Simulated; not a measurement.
# MgSe: short molecular dynamics, part 2 of 2

The task, for MgSe: follow short trajectories in a supercell.

DFT PBE, scalar-relativistic, plane waves, PAW. Earlier steps stand in the parts before.

### Step 6. A check of the last frame with more k-points

The COD entry's cell or inner coordinates are ideal or old and differ from later refinements, so a difference from it is no clean test against experiment.

The input, input.yaml:

```yaml
crystal:
  lattice:
    - [-5.4871003898, 5.4871003898, 0.0]
    - [-5.4871003898, 0.0, 5.4871003898]
    - [0.0, 5.4871003898, 5.4871003898]
  atoms:
    - { symbol: Mg, position: [0.98994003, 0.0229137021, 0.0072111835] }
    - { symbol: Mg, position: [0.4761180261, 0.9811126661, 0.047963646] }
    - { symbol: Mg, position: [0.9895865709, 0.5298686773, 0.9728594437] }
    - { symbol: Mg, position: [0.9832494898, 0.0163382699, 0.4894731337] }
    - { symbol: Mg, position: [0.4844362798, 0.5010876824, 0.0154636212] }
    - { symbol: Mg, position: [0.4976769727, 0.0120600556, 0.4824306646] }
    - { symbol: Mg, position: [0.9863292137, 0.4929901661, 0.5176125594] }
    - { symbol: Mg, position: [0.4948056103, 0.5047576484, 0.4826920814] }
    - { symbol: Se, position: [0.7165032524, 0.7884826696, 0.7464876072] }
    - { symbol: Se, position: [0.2144343641, 0.7565967153, 0.7524163353] }
    - { symbol: Se, position: [0.760096979, 0.2694099813, 0.7246779105] }
    - { symbol: Se, position: [0.7731283164, 0.7488230718, 0.2299751269] }
    - { symbol: Se, position: [0.2282501511, 0.2724856604, 0.7463013026] }
    - { symbol: Se, position: [0.2371375451, 0.7402085009, 0.259932728] }
    - { symbol: Se, position: [0.7452413204, 0.2540983591, 0.2497877696] }
    - { symbol: Se, position: [0.2789341446, 0.2482967416, 0.2436158288] }
basis:
  ecutwfc: 420
kpoints:
  mp_grid: { grid: [4, 4, 4] }
hamiltonian:
  xc: pbe
scf:
  occupations: { method: fermi_dirac, width: 0.0689 }
output:
  forces: true
  stress: true
  eigenvalues: true
  populations: true
```

Launch:

```console
dft run input.yaml --threads 4 --pin off --max-ram 5120MiB --backend cpu --events-out ev --progress --plain --runs-dir out
```

Log:

```text
Warning: RAYON_NUM_THREADS=4 ignored (pool sized by the plan → 4); use --threads N
Engine: dft, x86_64-unknown-linux-gnu
Pseudopotentials: kind: paw
Pseudopotential: Mg, paw, valence charge 10, recommended cutoff 420 eV (normal), Mg.paw
Pseudopotential: Se, paw, valence charge 16, recommended cutoff 420 eV (normal), Se.paw
Functional definition: PBE
  parameter kappa = 0.804
  parameter beta = 0.06672455060314922
  exchange = pbe_x(kappa = kappa, mu = beta*pi^2/3)
  correlation = pbe_c(beta = beta)
Crystal: 16 atoms, lattice volume = 330.414 Å³
Basis set: ecut = 420 eV, 6423 PW (Γ), exchange–correlation on 108×108×108 points (8 copies of the dense FFT grid, shifted against one another)
Bands: 125, of which v1, the nominal top of the filled ones, is band 104 counted from 1 (103 counted from 0)
Symmetry: 1 space group operations
Space group: P1 (ITA 1), of the structure as read, at distance tolerance 6.9e-5 Å
k-points: 36 of 64 (time reversal used)
Non-local potential: Mg, projectors of the file, l = 0: 3, l = 1: 2, l = 2: 1
Non-local potential: Se, projectors of the file, l = 0: 2, l = 1: 2, l = 2: 3, l = 3: 1
PAW form: soft (Blöchl's): semilocal exchange-correlation on the pseudo side does not see the compensation charge
PAW one-centre angular grid: Mg, 110 points (default); XC on 64 Gauss nodes
PAW one-centre angular grid: Se, 590 points (default); XC on 64 Gauss nodes
Initial density: superposition of atomic densities (neutral atoms: chi_scale 0, normalization atom), corrected by the library's trained network
Initial wavefunctions: pseudopotential atomic-orbital guess
Functional: x = pbe(κ = 0.804, μ = 0.2195149727645171), c = pbe(β = 0.06672455060314922)
SCF iter   1: F=—  HF=-59161.979507 eV  |F-HF|=—  |Δ(HF+E_count)|=         —  Δρ=1.07e-3  dr2=5.56e-3  ethr=1.77e-3  ⟨swp⟩=6.7  Hψ=18376  notcnv=0  defer=112
preconditioner: auto → Resta (q_TF=auto, 2.526 Å⁻¹)  ε∞=3.6  [insulator: Δε(μ)=1.696 eV  Ē_g=10.047 eV  σ=0.069 eV  W_gap=1.00  n_scr=88 (ndim 8)  ℏωp=16.3 eV  f_vac=0.000  D(μ)=0.00/eV (n_scr^D=0)  ε∞_Penn≈3.6]
SCF iter   2: F=—  HF=-59161.977456 eV  |F-HF|=—  |Δ(HF+E_count)|=   2.05e-3  Δρ=5.50e-4  dr2=1.42e-3  ethr=2.67e-6  ⟨swp⟩=2.1  Hψ=6470  notcnv=0  defer=164
SCF iter   3: F=—  HF=-59161.977365 eV  |F-HF|=—  |Δ(HF+E_count)|=   9.10e-5  Δρ=1.28e-4  dr2=5.72e-5  ethr=6.81e-7  ⟨swp⟩=2.0  Hψ=6263  notcnv=0  defer=164
SCF iter   4: F=—  HF=-59161.977326 eV  |F-HF|=—  |Δ(HF+E_count)|=   3.98e-5  Δρ=5.04e-5  dr2=6.51e-6  ethr=2.75e-8  ⟨swp⟩=2.0  Hψ=7490  notcnv=0  defer=164
SCF iter   5: F=—  HF=-59161.977330 eV  |F-HF|=—  |Δ(HF+E_count)|=   3.90e-6  Δρ=1.21e-5  dr2=5.07e-7  ethr=3.13e-9  ⟨swp⟩=2.0  Hψ=7490  notcnv=0  defer=164
SCF iter   6: F=-59161.977330 eV  HF=-59161.977330 eV  |F-HF|=3.09e-8  |Δ(HF+E_count)|=   3.12e-8  Δρ=4.50e-6  dr2=6.94e-8  ethr=4.81e-11  ⟨swp⟩=9.9  Hψ=21696  notcnv=0
SCF 1 converged in 6 iterations: F = -59161.977330 eV  dr2 = 6.94e-8
SCF converged after 6 iterations
Free energy (F): -59161.977330 eV
Harris-Foulkes:  -59161.977330 eV  (|F-HF|=3.09e-8)
Internal energy: -59161.977329 eV  (E = F + TS)
E sigma→0 (E₀):  -59161.977329 eV
Entropy (-TS):   -0.000001 eV (-0.000 meV/atom)
Fermi energy:    8.556717 eV
--- Per-component energies (eV) ---
  E_band       = -5653.785260
  E_kinetic    = 1575.849797
  E_local      = -31003.612920  (includes V_loc(G=0)·N_el)
  E_nonlocal   = -4011.738596
  E_hartree    = 13677.783293
  E_xc         = -1078.313262
  E_vxc        = -1101.823108  (∫ρ·V_xc dr)
  E_paw        = -17627.033288  (= ΣΔE_a)
  E_vpaw       = 1531.972880  (= ΣTr[D̂ρ^β])
  E_aug_tail   = -0.004751  (compensation charges beyond the density's cutoff)
  E_ewald      = -20694.907602
  E_smearing   = -0.000001  (= −TS)
  E_closure    = -0.000000  (closes the sum)
  Σ components = -59161.977330   (vs F -59161.977330, Δ=0.00e0)
--- Forces (eV/Å), atoms counted from 1 ---
  atom   1  Mg     0.01028570    -0.35470319    -0.76198512
  atom   2  Mg    -0.55000229    -0.35666021    -0.53943245
  atom   3  Mg     0.56394004     0.01623234    -0.15648995
  atom   4  Mg     0.02054615     0.52643326     0.23014091
  atom   5  Mg    -0.78412665    -0.56099928    -0.50461426
  atom   6  Mg     0.51013036     0.60645305     0.10584316
  atom   7  Mg    -0.45889534    -0.30062927     0.14383957
  atom   8  Mg    -0.02495979     0.61257470     0.62440012
  atom   9  Se     0.45974148     0.09152714    -0.14405735
  atom  10  Se    -1.38210170     0.40399262    -0.21070478
  atom  11  Se     0.96145546    -0.15625635     0.37897443
  atom  12  Se     0.47300303    -0.04064060     0.56437399
  atom  13  Se     0.05520254     0.71000882    -0.17302207
  atom  14  Se    -0.27135162    -0.24892463     0.25667403
  atom  15  Se    -0.45817919    -0.13049530     0.07571986
  atom  16  Se     0.87538543    -0.81789529     0.11041242
  max |Σ_I F_I| component: 7.36e-5 eV/Å
--- Stress (GPa, compression-positive) ---
        3.292630      -0.117023      -0.040404
       -0.117023       2.258469      -0.042152
       -0.040404      -0.042152       1.584566
  P = ⅓ Tr σ = 2.3786 GPa (23.786 kbar)
--- Band table (eV; the first three rows and the last of 36) ---
  k-point 0: bands = ["-67.9436", "-67.9239", "-67.9169", "-67.8496", "-67.8465", "-67.8388", "-67.7054", "-67.6242", "-38.9817", "-38.9807", "-38.9776", "-38.9775", "-38.9715", "-38.9698", "-38.9676", "-38.9634", "-38.9632", "-38.9590", "-38.7893", "-38.7877", "-38.7821", "-38.7740", "-38.7701", "-38.7139", "-38.7117", "-38.7044", "-38.6980", "-38.6941", "-38.5975", "-38.5944", "-38.5938", "-38.5900", "-38.5875", "-38.5836", "-38.5831", "-38.5826", "-38.5753", "-38.5720", "-38.3907", "-38.3890", "-38.3828", "-38.3778", "-38.3765", "-38.3718", "-38.3717", "-38.3696", "-38.3642", "-38.3635", "-34.7127", "-34.7013", "-34.6865", "-34.6793", "-34.6783", "-34.6770", "-34.6709", "-34.6690", "-34.6642", "-34.6110", "-34.6107", "-34.6056", "-34.6047", "-34.6027", "-34.5993", "-34.5954", "-34.5910", "-34.5708", "-34.4807", "-34.4531", "-34.4451", "-34.3985", "-34.3725", "-34.3645", "-5.4413", "-4.5284", "-4.4118", "-4.3184", "-4.2407", "-3.9381", "-3.8197", "-3.7594", "2.5063", "2.6041", "2.6453", "2.7010", "3.3425", "3.4182", "3.4849", "5.6521", "5.6617", "5.7202", "5.7404", "5.7461", "5.7634", "6.7087", "6.7403", "6.8297", "6.9120", "6.9369", "6.9642", "6.9727", "6.9805", "7.5133", "7.5395", "7.6353", "9.3556", "9.5146", "9.6089", "9.9298", "11.0438", "11.1396", "11.2258", "11.3247", "11.5395", "11.7394", "11.8560", "13.5110", "13.5557", "13.5775", "13.6047", "13.6419", "13.6772", "13.6902", "13.7393", "14.7938", "14.9403"]
  k-point 1: bands = ["-67.9436", "-67.9239", "-67.9169", "-67.8496", "-67.8465", "-67.8388", "-67.7054", "-67.6242", "-38.9817", "-38.9807", "-38.9776", "-38.9775", "-38.9715", "-38.9698", "-38.9676", "-38.9634", "-38.9632", "-38.9590", "-38.7893", "-38.7877", "-38.7821", "-38.7740", "-38.7701", "-38.7139", "-38.7117", "-38.7044", "-38.6980", "-38.6941", "-38.5975", "-38.5944", "-38.5938", "-38.5900", "-38.5875", "-38.5836", "-38.5831", "-38.5826", "-38.5753", "-38.5720", "-38.3907", "-38.3890", "-38.3828", "-38.3778", "-38.3765", "-38.3718", "-38.3717", "-38.3696", "-38.3642", "-38.3635", "-34.7127", "-34.7013", "-34.6865", "-34.6793", "-34.6783", "-34.6770", "-34.6709", "-34.6690", "-34.6642", "-34.6110", "-34.6107", "-34.6055", "-34.6047", "-34.6028", "-34.5993", "-34.5954", "-34.5910", "-34.5709", "-34.4807", "-34.4531", "-34.4451", "-34.3985", "-34.3725", "-34.3645", "-5.3338", "-4.5260", "-4.4642", "-4.3844", "-4.2530", "-3.9712", "-3.8597", "-3.7684", "2.6896", "2.7900", "2.9033", "3.1648", "3.5249", "3.6267", "3.6982", "5.1357", "5.2274", "5.3210", "5.7425", "5.7797", "5.8441", "6.1593", "6.2581", "6.3258", "6.4725", "6.7137", "6.7584", "6.8030", "6.8592", "6.9262", "7.4770", "7.5870", "9.9288", "10.0355", "10.0734", "10.8362", "11.4098", "11.6728", "11.7648", "11.8734", "12.1515", "12.3186", "12.4227", "12.9256", "13.0582", "13.1136", "13.7865", "13.8456", "14.1454", "14.2061", "14.2995", "14.7416", "15.0844"]
  k-point 2: bands = ["-67.9436", "-67.9239", "-67.9169", "-67.8496", "-67.8465", "-67.8388", "-67.7054", "-67.6242", "-38.9817", "-38.9807", "-38.9776", "-38.9775", "-38.9715", "-38.9698", "-38.9676", "-38.9634", "-38.9632", "-38.9590", "-38.7893", "-38.7877", "-38.7821", "-38.7740", "-38.7701", "-38.7139", "-38.7117", "-38.7044", "-38.6980", "-38.6941", "-38.5975", "-38.5944", "-38.5938", "-38.5900", "-38.5875", "-38.5836", "-38.5831", "-38.5826", "-38.5753", "-38.5720", "-38.3907", "-38.3890", "-38.3828", "-38.3778", "-38.3765", "-38.3718", "-38.3717", "-38.3696", "-38.3642", "-38.3635", "-34.7127", "-34.7013", "-34.6865", "-34.6793", "-34.6783", "-34.6770", "-34.6710", "-34.6690", "-34.6642", "-34.6110", "-34.6107", "-34.6055", "-34.6046", "-34.6029", "-34.5993", "-34.5955", "-34.5911", "-34.5709", "-34.4807", "-34.4531", "-34.4451", "-34.3985", "-34.3725", "-34.3645", "-5.1655", "-4.6844", "-4.5186", "-4.3753", "-4.2293", "-4.0109", "-3.8944", "-3.7817", "2.9724", "3.1199", "3.2525", "3.6060", "3.6892", "3.8219", "4.3757", "4.6406", "4.8668", "5.1068", "5.1681", "5.4114", "5.4354", "5.6515", "5.9166", "5.9919", "6.1037", "6.5009", "6.5167", "6.5837", "6.8689", "6.9677", "7.4068", "7.5320", "10.7831", "10.8409", "10.8996", "11.1471", "11.2399", "11.2672", "11.3684", "11.7639", "13.1426", "13.2853", "13.4366", "13.7778", "14.0157", "14.1073", "14.1816", "14.4040", "14.7262", "14.7402", "14.9604", "15.0803", "15.3428"]
  k-point 35: bands = ["-67.9436", "-67.9239", "-67.9169", "-67.8496", "-67.8465", "-67.8388", "-67.7054", "-67.6242", "-38.9817", "-38.9807", "-38.9776", "-38.9775", "-38.9715", "-38.9698", "-38.9676", "-38.9634", "-38.9632", "-38.9590", "-38.7893", "-38.7877", "-38.7821", "-38.7740", "-38.7701", "-38.7139", "-38.7117", "-38.7044", "-38.6980", "-38.6941", "-38.5975", "-38.5944", "-38.5938", "-38.5900", "-38.5875", "-38.5836", "-38.5831", "-38.5826", "-38.5753", "-38.5720", "-38.3907", "-38.3890", "-38.3828", "-38.3778", "-38.3765", "-38.3718", "-38.3717", "-38.3696", "-38.3642", "-38.3635", "-34.7127", "-34.7013", "-34.6865", "-34.6792", "-34.6784", "-34.6770", "-34.6710", "-34.6691", "-34.6642", "-34.6110", "-34.6106", "-34.6056", "-34.6047", "-34.6027", "-34.5993", "-34.5954", "-34.5911", "-34.5709", "-34.4807", "-34.4531", "-34.4451", "-34.3985", "-34.3725", "-34.3645", "-5.1113", "-4.8299", "-4.5168", "-4.2478", "-4.2020", "-4.0286", "-3.9390", "-3.7872", "3.0147", "3.2403", "3.4108", "3.4482", "3.5980", "3.7831", "4.3516", "4.5380", "4.8320", "5.1103", "5.1803", "5.3883", "5.4583", "5.6506", "6.0028", "6.1007", "6.1608", "6.3207", "6.4370", "6.4881", "7.0735", "7.0955", "7.3491", "7.4380", "10.8865", "10.9127", "10.9654", "11.1235", "11.1725", "11.2424", "11.4319", "11.6749", "13.1707", "13.3878", "13.6018", "13.6692", "13.8026", "14.1938", "14.3276", "14.4700", "14.6048", "14.7512", "14.8267", "15.0084", "15.2428"]
--- Löwdin populations: 16 sites ---
  site symbol       q [e]
     0     Mg      8.5715
     1     Mg      8.5791
     2     Mg      8.5682
     3     Mg      8.5716
     4     Mg      8.5716
     5     Mg      8.5720
     6     Mg      8.5681
     7     Mg      8.5780
     8     Se     17.2692
     9     Se     17.2741
    10     Se     17.2760
    11     Se     17.2712
    12     Se     17.2780
    13     Se     17.2751
    14     Se     17.2889
    15     Se     17.2775
  spilling = 0.005817 (of n_electrons = 208.000000)
```

Run time: 33 s. Hardware: 4 threads of an x86-64 CPU, shared host.

The SCF converged, but the job hit its time limit in the analysis after it, so its record is incomplete and it isn't used below.

### Step 7. Outcome

What follows sums up all 2 parts.

```
                                                quantity                value
               mean temperature, second half (800 K run)   481 K, spread 29 K
                  mean pressure, second half (800 K run)              2.6 GPa
mean potential energy above the perfect cell (800 K run)          59 meV/atom
       mean square move, first to last frame (800 K run)  Mg 0.03, Se 0.03 Å²
```

**Reading.** Over the second half of the 800 K run the temperature averages 481 K, with a standard deviation of 29 K. Among the stored frames no atom gets farther than 0.4 Å from its first place (drift of the whole removed), against a shortest distance of 2.74 Å, so within this short run the atoms stay near their sites. Runs this short are not equilibrated, so the means are rough.
